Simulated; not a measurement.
# GaAs: energy over volume and cell shape

How does the energy of GaAs (F-43m, No. 216; 2 atoms in the cell) change over two coordinates at once? A grid of runs gives the map.

Computed with an electronic-structure code (DFT PBEsol, scalar-relativistic, plane waves, PAW, unless a step's input says otherwise).

17 further runs of the same task are left out: 17 set aside as unsound or not needed.

## Step 1: The starting structure

It takes space group F-43m (No. 216, cubic). The conventional cell has a = 5.659 Å, b = 5.659 Å, c = 5.659 Å, α = 90.00°, β = 90.00°, γ = 90.00°. Ga (site symmetry -43m) has 4 As at 2.45 Å as nearest neighbours. Around As (site symmetry -43m) lie 4 Ga at 2.45 Å.

Structure file:

```
Ga As
1.0
     0.00000    2.82931    2.82931
     2.82931    0.00000    2.82931
     2.82931    2.82931    0.00000
Ga As
1 1
Direct
  0.00000 0.00000 0.00000
  0.75000 0.75000 0.75000
```

This cell was relaxed beforehand with the same method: volume 22.65 Å³/atom, gap on the mesh 0.43 eV.

## Step 2: The zero of the map

Input file input.yaml:

```yaml
crystal:
  lattice:
    - [0.0, 2.8293070242, 2.8293070242]
    - [2.8293070242, 0.0, 2.8293070242]
    - [2.8293070242, 2.8293070242, 0.0]
  atoms:
    - { symbol: Ga, position: [0.0, 0.0, 0.0] }
    - { symbol: As, position: [0.75, 0.75, 0.75] }
basis:
  ecutwfc: 420
kpoints:
  mp_grid: { grid: [12, 12, 12] }
hamiltonian:
  xc: pbesol
  pseudopotentials: { kind: paw, paw: { folder: soft_1 } }
scf:
  occupations: { method: gaussian, width: 0.05 }
output:
  forces: true
  stress: true
  eigenvalues: true
  write_density: true
  write_potential: true
  elf: true
  volumetric_format: npy
```

Launch:

```console
$ dft run input.yaml --threads 1 --pin off --max-ram 2048MiB --backend cpu --events-out ev --progress --plain --runs-dir out
```

The program printed, cut to the lines that bear on the results:

```text
Warning: <dir> the record states the generating functional pbe (its physics header spells it `PBE`), which answers neither for hamiltonian.xc's functional nor for the pbesol family's — results may be inconsistent (PPs are generated against a specific XC)
[...]
Warning: RAYON_NUM_THREADS=1 ignored (pool sized by the plan → 1); use --threads N
[...]
Pseudopotentials: kind: paw
Pseudopotential: Ga, paw, valence charge 13, recommended cutoff 420 eV (normal), <dir>
Pseudopotential: As, paw, valence charge 15, recommended cutoff 420 eV (normal), <dir>
Functional definition: PBEsol
[...]
Crystal: 2 atoms, lattice volume = 45.297 Å³
Basis set: ecut = 420 eV, 893 PW (Γ), exchange–correlation on 54×54×54 points (8 copies of the dense FFT grid, shifted against one another)
Bands: 18, of which v1, the nominal top of the filled ones, is band 14 counted from 1 (13 counted from 0)
Symmetry: 24 space group operations
Space group: F-43m (ITA 216), of the structure as read, at distance tolerance 3.6e-5 Å
k-points: 72 of 1728 (time reversal used)
[...]
SCF iter   1: F=—  HF=-8556.983304 eV  |F-HF|=—  |Δ(HF+E_count)|=         —  Δρ=4.28e-2  dr2=4.63e-1  ethr=3.10e-3  ⟨swp⟩=5.8  Hψ=6240  notcnv=0
[...]
SCF iter   7: F=-8556.870682 eV  HF=-8556.870682 eV  |F-HF|=9.42e-9  |Δ(HF+E_count)|=   1.66e-7  Δρ=1.04e-5  dr2=2.47e-8  ethr=3.57e-10  ⟨swp⟩=9.5  Hψ=11498  notcnv=0
[...]
SCF converged after 7 iterations
Free energy (F): -8556.870682 eV
[...]
E sigma→0 (E₀):  -8556.870682 eV
Fermi energy:    7.972121 eV
[...]
--- Forces (eV/Å), atoms counted from 1 ---
  atom   1  Ga     0.00000000    -0.00000000     0.00000000
  atom   2  As     0.00000000     0.00000000    -0.00000000
[...]
--- Stress (GPa, compression-positive) ---
        0.040294       0.000000      -0.000000
        0.000000       0.040294       0.000000
        0.000000       0.000000       0.040294
  P = ⅓ Tr σ = 0.0403 GPa (0.403 kbar)
--- Band table (eV; the first three rows and the last of 72) ---
  k-point 0: bands = ["-27.4194", "-27.4194", "-27.4194", "-27.4099", "-27.4099", "-7.0201", "-7.0201", "-7.0201", "-6.9416", "-6.9416", "-4.9766", "7.7560", "7.7560", "7.7560", "8.1820", "11.4577", "11.4577", "11.4577"]
[...]
```

Wall time 5.2 s (1 thread of AMD EPYC 7R43 (Zen 3), shared host); peak memory 0.42 GiB.

Axes a, b and c in the maps are those of this run's conventional cell (a, b, c = 5.659, 5.659, 5.659 Å).

Density in a lattice plane of the grid's cell (edges 5.66 and 5.66 Å, at 0.000 of the third edge), which holds Ga.

Ten even steps from '0' (0.02 e/Å³) to '9' (50.94 e/Å³):
```
420000000000000000000002
000000000000000000000000
000000000000000000000000
000000000000000000000000
000000000000000000000000
000000000000000000000000
000000000000000000000000
000000000000000000000000
000000000002420000000000
000000000015951000000000
000000000002420000000000
000000000000000000000000
000000000000000000000000
000000000000000000000000
000000000000000000000000
000000000000000000000000
000000000000000000000000
000000000000000000000000
420000000000000000000002
951000000000000000000015
```
Columns run along the first of these edges and rows up along the second, over one cell in 24 and 20 even steps from the bottom left corner. Atoms in the plane (fractional): Ga at (0.00, 0.00), Ga at (0.50, 0.50).

ELF in the same plane.

Ten even steps from '0' (0.01) to '9' (0.52):
```
002455531000000013555420
224567653100000135676542
445689865321112356898654
556899987542224578999865
456789998765456789998765
224578999865556899987542
112356898654445689865321
000135676542224567653100
000013555420002455531000
000012454310901345421000
000013555420002455531000
000135676542224567653100
112356898654445689865321
224578999865556899987542
456789998765456789998765
556899987542224578999865
445689865321112356898654
224567653100000135676542
002455531000000013555420
901345421000000012454310
```
Columns run along the first of these edges and rows up along the second, over one cell in 24 and 20 even steps from the bottom left corner. Atoms in the plane (fractional): Ga at (0.00, 0.00), Ga at (0.50, 0.50).

Both are smooth fields of the valence electrons: close to the nuclei they are not physical.

Outside the cores ELF peaks at 0.78 on the As–Ga line, 1.0 Å from As.

## Step 3: Changing settings: scf.algorithm direct_min, preconditioner none, accuracy high, ecutwfc left out

input.yaml: that of step 2 with these lines changed.

```diff
@@ -8,4 +8,2 @@
     - { symbol: As, position: [0.75, 0.75, 0.75] }
-basis:
-  ecutwfc: 420
 kpoints:
@@ -17,9 +15,8 @@
   occupations: { method: gaussian, width: 0.05 }
+  algorithm: direct_min
+  mixing: { preconditioner: none }
 output:
   forces: true
+  eigenvalues: true
   stress: true
-  eigenvalues: true
-  write_density: true
-  write_potential: true
-  elf: true
-  volumetric_format: npy
+accuracy: high
```

Launch:

```console
$ dft run input.yaml --threads 1 --pin off --max-ram 2048MiB --backend cpu --events-out ev --progress --plain --runs-dir out
```

The program printed, cut to the lines that bear on the results:

```text
Warning: <dir> the record states the generating functional pbe (its physics header spells it `PBE`), which answers neither for hamiltonian.xc's functional nor for the pbesol family's — results may be inconsistent (PPs are generated against a specific XC)
[...]
Warning: RAYON_NUM_THREADS=1 ignored (pool sized by the plan → 1); use --threads N
[...]
Pseudopotentials: kind: paw
Pseudopotential: Ga, paw, valence charge 13, recommended cutoff 420 eV (normal), <dir>
Pseudopotential: As, paw, valence charge 15, recommended cutoff 420 eV (normal), <dir>
Functional definition: PBEsol
[...]
Crystal: 2 atoms, lattice volume = 45.297 Å³
Basis set: ecut = 420 eV, 893 PW (Γ), exchange–correlation on 64×64×64 points (8 copies of the dense FFT grid, shifted against one another)
Bands: 18, of which v1, the nominal top of the filled ones, is band 14 counted from 1 (13 counted from 0)
Symmetry: 24 space group operations
Space group: F-43m (ITA 216), of the structure as read, at distance tolerance 3.6e-5 Å
k-points: 72 of 1728 (time reversal used)
[...]
SCF iter   9: F=-8556.870682 eV  HF=-8556.870682 eV  |F-HF|=3.64e-12  |Δ(HF+E_count)|=  1.27e-11  Δρ=3.66e-8  dr2=3.11e-13  ethr=1.00e-12  ⟨swp⟩=2.0  Hψ=2304  notcnv=0
[...]
SCF converged after 9 iterations
Stability not checked: this state was not tested for a lower state beside it, because a direct minimisation reached the state, and no test of it is asked (direct_minimisation; see scf.lower_state_search)
Free energy (F): -8556.870682 eV
[...]
E sigma→0 (E₀):  -8556.870682 eV
Fermi energy:    7.972167 eV
[...]
--- Forces (eV/Å), atoms counted from 1 ---
  atom   1  Ga     0.00000000    -0.00000000    -0.00000000
  atom   2  As     0.00000000     0.00000000    -0.00000000
[...]
--- Stress (GPa, compression-positive) ---
        0.039936       0.000000      -0.000000
        0.000000       0.039936       0.000000
       -0.000000       0.000000       0.039936
  P = ⅓ Tr σ = 0.0399 GPa (0.399 kbar)
--- Band table (eV; the first three rows and the last of 72) ---
  k-point 0: bands = ["-27.4198", "-27.4198", "-27.4198", "-27.4103", "-27.4103", "-7.0198", "-7.0198", "-7.0198", "-6.9413", "-6.9413", "-4.9766", "7.7560", "7.7560", "7.7560", "8.1820", "11.4578", "11.4578", "11.4578"]
[...]
```

Wall time 14 s (1 thread of AMD EPYC 7R43 (Zen 3), shared host); peak memory 0.48 GiB.

```
    run     ending  energy change  pressure (GPa)  gap (eV)  force (eV/Å)  cycles   time
 step 2  converged              0             0.0      0.43          0.00       7  5.2 s
variant  converged   0.0 meV/atom             0.0      0.43          0.00       9   14 s
```

Changing the solver, mixing and accuracy level hardly moves the energy: 0.0 meV/atom.

## Step 4: Plan of the scan

The energy is mapped over volume and the cell's shape.

The axes are (1) volume per atom: 7 values from 19.02 to 26.27 Å³; (2) length along [111] over the lengths across it, relative to the cubic cell: 7 values from 0.886 to 1.128.

Nothing else is relaxed (fractional coordinates fixed). Energies count from the relaxed crystal. Points are written as (first, second).

Below, 8 of the grid's runs; all are launched alike.

## Step 5: Grid point (19.02 Å³, 0.886)

Input file input.yaml:

```yaml
crystal:
  lattice:
    - [0.0, 2.779062449, 2.779062449]
    - [2.779062449, 0.0, 2.779062449]
    - [2.5685947862, 2.5685947862, 0.2104676628]
  atoms:
    - { symbol: Ga, position: [0.0, 0.0, 0.0] }
    - { symbol: As, position: [0.75, 0.75, 0.75] }
basis:
  ecutwfc: 420
kpoints:
  mp_grid: { grid: [12, 12, 12] }
hamiltonian:
  xc: pbesol
  pseudopotentials: { kind: paw, paw: { folder: soft_1 } }
scf:
  occupations: { method: gaussian, width: 0.05 }
output:
  forces: true
  stress: true
  eigenvalues: true
```

Launch:

```console
$ dft run input.yaml --threads 1 --pin off --max-ram 2048MiB --backend cpu --events-out ev --progress --plain --runs-dir out
```

The program printed, cut to the lines that bear on the results:

```text
Warning: <dir> the record states the generating functional pbe (its physics header spells it `PBE`), which answers neither for hamiltonian.xc's functional nor for the pbesol family's — results may be inconsistent (PPs are generated against a specific XC)
[...]
Warning: RAYON_NUM_THREADS=1 ignored (pool sized by the plan → 1); use --threads N
[...]
Pseudopotentials: kind: paw
Pseudopotential: Ga, paw, valence charge 13, recommended cutoff 420 eV (normal), <dir>
Pseudopotential: As, paw, valence charge 15, recommended cutoff 420 eV (normal), <dir>
Functional definition: PBEsol
[...]
Crystal: 2 atoms, lattice volume = 38.050 Å³
Basis set: ecut = 420 eV, 753 PW (Γ), exchange–correlation on 54×54×50 points (8 copies of the dense FFT grid, shifted against one another)
Bands: 18, of which v1, the nominal top of the filled ones, is band 14 counted from 1 (13 counted from 0)
Symmetry: 6 space group operations
Space group: R3m (ITA 160), of the structure as read, at distance tolerance 3.4e-5 Å
k-points: 189 of 1728 (time reversal used)
[...]
SCF iter   1: F=—  HF=-8556.321089 eV  |F-HF|=—  |Δ(HF+E_count)|=         —  Δρ=4.85e-2  dr2=5.77e-1  ethr=3.10e-3  ⟨swp⟩=5.7  Hψ=16567  notcnv=0
[...]
SCF iter   7: F=-8556.184390 eV  HF=-8556.184390 eV  |F-HF|=8.69e-9  |Δ(HF+E_count)|=   7.27e-7  Δρ=1.87e-5  dr2=5.45e-8  ethr=3.57e-10  ⟨swp⟩=5.0  Hψ=20037  notcnv=0
[...]
SCF converged after 7 iterations
Free energy (F): -8556.184390 eV
[...]
E sigma→0 (E₀):  -8556.184390 eV
Entropy (-TS):   -0.000000 eV (-0.000 meV/atom)
Fermi energy:    10.570357 eV
[...]
--- Forces (eV/Å), atoms counted from 1 ---
  atom   1  Ga    -1.66668768    -1.66668768     1.66668768
  atom   2  As     1.66674853     1.66674853    -1.66674853
[...]
--- Stress (GPa, compression-positive) ---
       20.940095      12.389349     -12.389349
       12.389349      20.940095     -12.389349
      -12.389349     -12.389349      20.940095
  P = ⅓ Tr σ = 20.9401 GPa (209.401 kbar)
--- Band table (eV; the first three rows and the last of 189) ---
  k-point 0: bands = ["-25.1662", "-25.1498", "-25.1498", "-25.1359", "-25.1359", "-5.0467", "-4.9370", "-4.9370", "-4.8115", "-4.8115", "-3.8371", "10.1685", "10.1685", "10.4525", "11.5984", "13.3922", "13.3922", "16.0839"]
[...]
```

It took 8.5 s on 1 thread of AMD EPYC 7R43 (Zen 3), shared host; peak memory 0.46 GiB.

On the map this point reads 343 meV/atom.

## Step 6: The run at (26.27 Å³, 1.000)

input.yaml: that of step 5 with these lines changed.

```diff
@@ -2,5 +2,5 @@
   lattice:
-    - [0.0, 2.779062449, 2.779062449]
-    - [2.779062449, 0.0, 2.779062449]
-    - [2.5685947862, 2.5685947862, 0.2104676628]
+    - [0.0, 2.9727910067, 2.9727910067]
+    - [2.9727910067, 0.0, 2.9727910067]
+    - [2.9727910067, 2.9727910067, 0.0]
   atoms:
```

Launch:

```console
$ dft run input.yaml --threads 1 --pin off --max-ram 2048MiB --backend cpu --events-out ev --progress --plain --runs-dir out
```

The program printed, cut to the lines that bear on the results:

```text
Warning: <dir> the record states the generating functional pbe (its physics header spells it `PBE`), which answers neither for hamiltonian.xc's functional nor for the pbesol family's — results may be inconsistent (PPs are generated against a specific XC)
[...]
Warning: RAYON_NUM_THREADS=1 ignored (pool sized by the plan → 1); use --threads N
[...]
Pseudopotentials: kind: paw
Pseudopotential: Ga, paw, valence charge 13, recommended cutoff 420 eV (normal), <dir>
Pseudopotential: As, paw, valence charge 15, recommended cutoff 420 eV (normal), <dir>
Functional definition: PBEsol
[...]
Crystal: 2 atoms, lattice volume = 52.544 Å³
Basis set: ecut = 420 eV, 965 PW (Γ), exchange–correlation on 60×60×60 points (8 copies of the dense FFT grid, shifted against one another)
Bands: 18, of which v1, the nominal top of the filled ones, is band 14 counted from 1 (13 counted from 0)
Symmetry: 24 space group operations
Space group: F-43m (ITA 216), of the structure as read, at distance tolerance 3.7e-5 Å
k-points: 72 of 1728 (time reversal used)
[...]
SCF iter   1: F=—  HF=-8556.788321 eV  |F-HF|=—  |Δ(HF+E_count)|=         —  Δρ=3.79e-2  dr2=4.06e-1  ethr=3.10e-3  ⟨swp⟩=5.9  Hψ=6101  notcnv=0
[...]
SCF iter   7: F=-8556.683865 eV  HF=-8556.683865 eV  |F-HF|=3.84e-8  |Δ(HF+E_count)|=   1.62e-7  Δρ=1.46e-5  dr2=6.09e-8  ethr=3.57e-10  ⟨swp⟩=6.0  Hψ=6327  notcnv=0
[...]
SCF converged after 7 iterations
Free energy (F): -8556.683865 eV
[...]
E sigma→0 (E₀):  -8556.683841 eV
Entropy (-TS):   -0.000048 eV (-0.024 meV/atom)
Fermi energy:    5.952231 eV
[...]
--- Forces (eV/Å), atoms counted from 1 ---
  atom   1  Ga     0.00000000    -0.00000000    -0.00000000
  atom   2  As     0.00000000     0.00000000     0.00000000
[...]
--- Stress (GPa, compression-positive) ---
       -7.201814       0.000000      -0.000000
        0.000000      -7.201814       0.000000
       -0.000000       0.000000      -7.201814
  P = ⅓ Tr σ = -7.2018 GPa (-72.018 kbar)
--- Band table (eV; the first three rows and the last of 72) ---
  k-point 0: bands = ["-29.1198", "-29.1198", "-29.1198", "-29.1147", "-29.1147", "-8.6419", "-8.6419", "-8.6419", "-8.5933", "-8.5933", "-5.8342", "5.3279", "5.9360", "5.9360", "5.9360", "9.5775", "9.5775", "9.5775"]
[...]
```

It took 4 s on 1 thread of AMD EPYC 7R43 (Zen 3), shared host; peak memory 0.42 GiB.

Energy on the map's scale: 93 meV/atom.

## Step 7: Point (23.86 Å³, 1.084)

input.yaml: that of step 6 with these lines changed.

```diff
@@ -2,5 +2,5 @@
   lattice:
-    - [0.0, 2.9727910067, 2.9727910067]
-    - [2.9727910067, 0.0, 2.9727910067]
-    - [2.9727910067, 2.9727910067, 0.0]
+    - [0.0, 2.802611185, 2.802611185]
+    - [2.802611185, 0.0, 2.802611185]
+    - [2.9589968891, 2.9589968891, -0.1563857041]
   atoms:
```

Launch:

```console
$ dft run input.yaml --threads 1 --pin off --max-ram 2048MiB --backend cpu --events-out ev --progress --plain --runs-dir out
```

The program printed, cut to the lines that bear on the results:

```text
[...]
SCF converged after 7 iterations
Free energy (F): -8556.771540 eV
[...]
E sigma→0 (E₀):  -8556.771517 eV
Entropy (-TS):   -0.000045 eV (-0.023 meV/atom)
Fermi energy:    7.199789 eV
[...]
--- Forces (eV/Å), atoms counted from 1 ---
  atom   1  Ga     0.18764787     0.18764787    -0.18764787
  atom   2  As    -0.18763372    -0.18763372     0.18763372
[...]
--- Stress (GPa, compression-positive) ---
       -2.484204      -2.995894       2.995894
       -2.995894      -2.484204       2.995894
        2.995894       2.995894      -2.484204
  P = ⅓ Tr σ = -2.4842 GPa (-24.842 kbar)
--- Band table (eV; the first three rows and the last of 189) ---
  k-point 0: bands = ["-28.0350", "-28.0324", "-28.0324", "-28.0223", "-28.0223", "-7.6220", "-7.6220", "-7.6200", "-7.5523", "-7.5523", "-5.3067", "6.6743", "7.1784", "7.1784", "7.1945", "10.2968", "11.1378", "11.1378"]
[...]
```

It took 9.2 s on 1 thread of AMD EPYC 7R43 (Zen 3), shared host; peak memory 0.5 GiB.

Energy on the map's scale: 50 meV/atom.

## Step 8: Grid point (20.23 Å³, 1.041)

input.yaml: that of step 7 with these lines changed.

```diff
@@ -2,5 +2,5 @@
   lattice:
-    - [0.0, 2.802611185, 2.802611185]
-    - [2.802611185, 0.0, 2.802611185]
-    - [2.9589968891, 2.9589968891, -0.1563857041]
+    - [0.0, 2.6886639079, 2.6886639079]
+    - [2.6886639079, 0.0, 2.6886639079]
+    - [2.7621540547, 2.7621540547, -0.0734901468]
   atoms:
```

Launch:

```console
$ dft run input.yaml --threads 1 --pin off --max-ram 2048MiB --backend cpu --events-out ev --progress --plain --runs-dir out
```

The program printed, cut to the lines that bear on the results:

```text
Warning: <dir> the record states the generating functional pbe (its physics header spells it `PBE`), which answers neither for hamiltonian.xc's functional nor for the pbesol family's — results may be inconsistent (PPs are generated against a specific XC)
[...]
Warning: RAYON_NUM_THREADS=1 ignored (pool sized by the plan → 1); use --threads N
[...]
Pseudopotentials: kind: paw
Pseudopotential: Ga, paw, valence charge 13, recommended cutoff 420 eV (normal), <dir>
Pseudopotential: As, paw, valence charge 15, recommended cutoff 420 eV (normal), <dir>
Functional definition: PBEsol
[...]
Crystal: 2 atoms, lattice volume = 40.466 Å³
Basis set: ecut = 420 eV, 779 PW (Γ), exchange–correlation on 54×54×54 points (8 copies of the dense FFT grid, shifted against one another)
Bands: 18, of which v1, the nominal top of the filled ones, is band 14 counted from 1 (13 counted from 0)
Symmetry: 6 space group operations
Space group: R3m (ITA 160), of the structure as read, at distance tolerance 3.4e-5 Å
k-points: 189 of 1728 (time reversal used)
[...]
SCF iter   1: F=—  HF=-8556.821828 eV  |F-HF|=—  |Δ(HF+E_count)|=         —  Δρ=4.62e-2  dr2=5.11e-1  ethr=3.10e-3  ⟨swp⟩=5.8  Hψ=16860  notcnv=0
[...]
SCF iter   7: F=-8556.703076 eV  HF=-8556.703076 eV  |F-HF|=6.20e-9  |Δ(HF+E_count)|=   1.26e-7  Δρ=1.30e-5  dr2=3.61e-8  ethr=3.57e-10  ⟨swp⟩=6.2  Hψ=17335  notcnv=0
[...]
SCF converged after 7 iterations
Free energy (F): -8556.703076 eV
[...]
E sigma→0 (E₀):  -8556.703076 eV
Fermi energy:    9.908560 eV
[...]
--- Forces (eV/Å), atoms counted from 1 ---
  atom   1  Ga     0.28638992     0.28638992    -0.28638992
  atom   2  As    -0.28641236    -0.28641236     0.28641236
[...]
--- Stress (GPa, compression-positive) ---
       10.436152      -2.770381       2.770381
       -2.770381      10.436152       2.770381
        2.770381       2.770381      10.436152
  P = ⅓ Tr σ = 10.4362 GPa (104.362 kbar)
--- Band table (eV; the first three rows and the last of 189) ---
  k-point 0: bands = ["-25.9876", "-25.9876", "-25.9875", "-25.9728", "-25.9728", "-5.6814", "-5.6814", "-5.6733", "-5.5668", "-5.5668", "-4.2602", "9.2088", "9.4100", "9.4100", "10.5600", "12.7629", "13.2784", "13.2784"]
[...]
```

Wall time 9.4 s (1 thread of AMD EPYC 7R43 (Zen 3), shared host); peak memory 0.48 GiB.

That is 84 meV/atom from the zero.

## Step 9: The run at (26.27 Å³, 1.084)

input.yaml: that of step 8 with these lines changed.

```diff
@@ -2,5 +2,5 @@
   lattice:
-    - [0.0, 2.6886639079, 2.6886639079]
-    - [2.6886639079, 0.0, 2.6886639079]
-    - [2.7621540547, 2.7621540547, -0.0734901468]
+    - [0.0, 2.8941965447, 2.8941965447]
+    - [2.8941965447, 0.0, 2.8941965447]
+    - [3.0556927119, 3.0556927119, -0.1614961672]
   atoms:
```

Launch:

```console
$ dft run input.yaml --threads 1 --pin off --max-ram 2048MiB --backend cpu --events-out ev --progress --plain --runs-dir out
```

The program printed, cut to the lines that bear on the results:

```text
[...]
SCF converged after 7 iterations
Free energy (F): -8556.626668 eV
[...]
E sigma→0 (E₀):  -8556.626646 eV
Entropy (-TS):   -0.000044 eV (-0.022 meV/atom)
Fermi energy:    6.012836 eV
[...]
--- Forces (eV/Å), atoms counted from 1 ---
  atom   1  Ga     0.05610783     0.05610783    -0.05610783
  atom   2  As    -0.05609722    -0.05609722     0.05609722
[...]
--- Stress (GPa, compression-positive) ---
       -6.697291      -2.083366       2.083366
       -2.083366      -6.697291       2.083366
        2.083366       2.083366      -6.697291
  P = ⅓ Tr σ = -6.6973 GPa (-66.973 kbar)
--- Band table (eV; the first three rows and the last of 189) ---
  k-point 0: bands = ["-29.1167", "-29.1140", "-29.1140", "-29.1061", "-29.1061", "-8.6558", "-8.6534", "-8.6534", "-8.6033", "-8.6033", "-5.8540", "5.1287", "5.8888", "6.0075", "6.0075", "9.1034", "9.9106", "9.9106"]
[...]
```

Wall time 10 s (1 thread of AMD EPYC 7R43 (Zen 3), shared host); peak memory 0.51 GiB.

Energy on the map's scale: 122 meV/atom.

(Continued in part 2 of 2.)
